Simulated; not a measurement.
Molecular dynamics of Na₃B₄H₁₆

The input (input.yaml):

```yaml
accuracy: low
crystal:
  lattice:
    - [9.729795, 0.0, 0.0]
    - [0.0, 4.77952, 0.0]
    - [0.0, 0.0, 6.565904]
  atoms:
    - { symbol: Na, position: [0.40900564, 0.51070555, 0.60805051] }
    - { symbol: Na, position: [0.06582909, 0.41358326, 0.06674766] }
    - { symbol: Na, position: [0.86103789, 0.17095686, 0.50891319] }
    - { symbol: B, position: [0.25778406, 0.31739334, 0.38306588] }
    - { symbol: B, position: [0.74259632, 0.29586717, 0.11375262] }
    - { symbol: B, position: [0.66423463, 0.69419361, 0.64147046] }
    - { symbol: B, position: [0.04238448, 0.94250201, 0.71149971] }
    - { symbol: H, position: [0.21258184, 0.49519482, 0.48691084] }
    - { symbol: H, position: [0.84667156, 0.46193255, 0.14458998] }
    - { symbol: H, position: [0.76975643, 0.72302564, 0.74035796] }
    - { symbol: H, position: [0.1216877, 0.75621714, 0.69559085] }
    - { symbol: H, position: [0.59891604, 0.58936299, 0.79845548] }
    - { symbol: H, position: [-0.06009398, 0.84633965, 0.64443889] }
    - { symbol: H, position: [0.19148285, 0.16315979, 0.27053879] }
    - { symbol: H, position: [0.76520146, 0.3779164, -0.07520897] }
    - { symbol: H, position: [0.31292177, 0.37647306, 0.23539866] }
    - { symbol: H, position: [0.76059665, 0.07644205, -0.00464426] }
    - { symbol: H, position: [0.57771563, 0.91789887, 0.59613513] }
    - { symbol: H, position: [0.02304322, 0.95580897, 0.90791528] }
    - { symbol: H, position: [0.30780962, 0.0788227, 0.54121141] }
    - { symbol: H, position: [0.64277536, 0.3510996, 1.19043983] }
    - { symbol: H, position: [0.64920096, 0.51448448, 0.50260246] }
    - { symbol: H, position: [0.09949809, 1.16477029, -0.35892009] }
basis:
  ecutwfc: 420.0
kpoints:
  mp_grid: { grid: [1, 2, 2] }
hamiltonian:
  xc: pbesol
scf:
  occupations: { method: fermi_dirac, width: 0.05 }
  lower_state_search: "off"
md:
  timestep: 0.5
  n_steps: 400
  ensemble: nvt_langevin
  temperature: 1920.0
  initial_velocities: maxwell_boltzmann
  seed: 721028
  friction: 0.02
```

Run as:

```bash
$ dft run input.yaml --threads 1 --pin off --max-ram 3072MiB --backend cpu --events-out ev --progress --plain --runs-dir out
```

It goes on from the last frame of an earlier run, with new velocities.

Output, in part (step lines):

```
md step     0: t =     0.00 fs  T =  1836.5 K  F+E_penalty+E_count = -5286.67978951 eV  E_kin = 5.459942 eV  (15 SCF iters)
md step     1: t =     0.50 fs  T =  1815.0 K  F+E_penalty+E_count = -5286.70661319 eV  E_kin = 5.395965 eV  (11 SCF iters)
md step     2: t =     1.00 fs  T =  1808.9 K  F+E_penalty+E_count = -5286.67410093 eV  E_kin = 5.377855 eV  (11 SCF iters)
md step     3: t =     1.50 fs  T =  1737.8 K  F+E_penalty+E_count = -5286.58611695 eV  E_kin = 5.166543 eV  (11 SCF iters)
md step     4: t =     2.00 fs  T =  1689.6 K  F+E_penalty+E_count = -5286.44603319 eV  E_kin = 5.023029 eV  (11 SCF iters)
md step     5: t =     2.50 fs  T =  1565.9 K  F+E_penalty+E_count = -5286.27183565 eV  E_kin = 4.655527 eV  (7 SCF iters)
md step     6: t =     3.00 fs  T =  1444.9 K  F+E_penalty+E_count = -5286.09355530 eV  E_kin = 4.295518 eV  (7 SCF iters)
md step     7: t =     3.50 fs  T =  1491.5 K  F+E_penalty+E_count = -5285.95579281 eV  E_kin = 4.434267 eV  (8 SCF iters)
[... lines left out ...]
md step   400: t =   200.00 fs  T =  1727.1 K  F+E_penalty+E_count = -5283.62003368 eV  E_kin = 5.134575 eV  (11 SCF iters)
```

The steps, from the saved trajectory:

```
time (fs)  T (K)  potential energy less start (eV)
      0.0   1837                             0.000
      6.5   1616                             0.332
     13.0   1556                            -0.021
     19.5   1191                             0.952
     26.0   1224                             1.677
     32.5   1844                             0.678
     39.0   1678                             0.468
     45.5   1539                             0.308
     52.0   1829                            -0.331
     58.5   1590                             0.089
     65.0   1463                             0.076
     71.5   1631                            -0.091
     78.0   1870                             0.139
     84.5   1698                             1.008
     91.0   1898                             0.218
     97.5   2057                            -0.175
    104.0   1934                             0.525
    110.5   2129                            -0.400
    117.0   2127                             0.248
    123.5   1744                             0.207
    130.0   1337                             0.404
    136.5   1667                             0.199
    143.0   2181                             0.105
    149.5   2249                             0.127
    156.0   1949                             0.682
    162.5   2216                            -0.508
    169.0   1731                             2.239
    175.5   2165                             1.810
    182.0   1814                             2.097
    188.5   2221                             1.768
    195.0   1664                             3.254
```

The run went to its last step. A run of 0.2 ps of so small a system gives no equilibrium averages. Limits of this set-up: coarse k mesh, odd electron count without spin, low accuracy level.

Mean squared displacements from the first frame to the last, about the centre of mass: Na 2.89 Å², B 1.98 Å², H 3.94 Å².

Last frame:

```xyz
23
Lattice="9.7298 0.0000 0.0000 0.0000 4.7795 0.0000 0.0000 0.0000 6.5659" Properties=species:S:1:pos:R:3
Na 3.794 2.747 3.729
Na 1.150 0.905 -0.001
Na 7.720 3.455 3.952
B 3.203 0.553 2.257
B 7.707 2.421 1.367
B 5.899 5.031 5.008
B -0.152 3.871 5.785
H 3.551 1.665 1.971
H 8.626 1.244 1.530
H 6.886 5.489 5.650
H 0.968 4.118 4.963
H 5.681 4.234 6.103
H -0.814 5.041 6.388
H 2.091 0.307 1.994
H 6.056 2.155 0.354
H 3.877 -0.251 1.683
H 7.236 2.608 2.376
H 5.231 5.913 4.733
H -1.117 3.582 5.416
H 3.793 0.398 3.389
H 6.805 2.261 6.621
H 6.419 4.471 3.741
H -0.374 3.026 0.287
```

Time of the run: 19 min on 1 thread of Arm Neoverse V1 (shared host), peak memory 0.5 GiB.
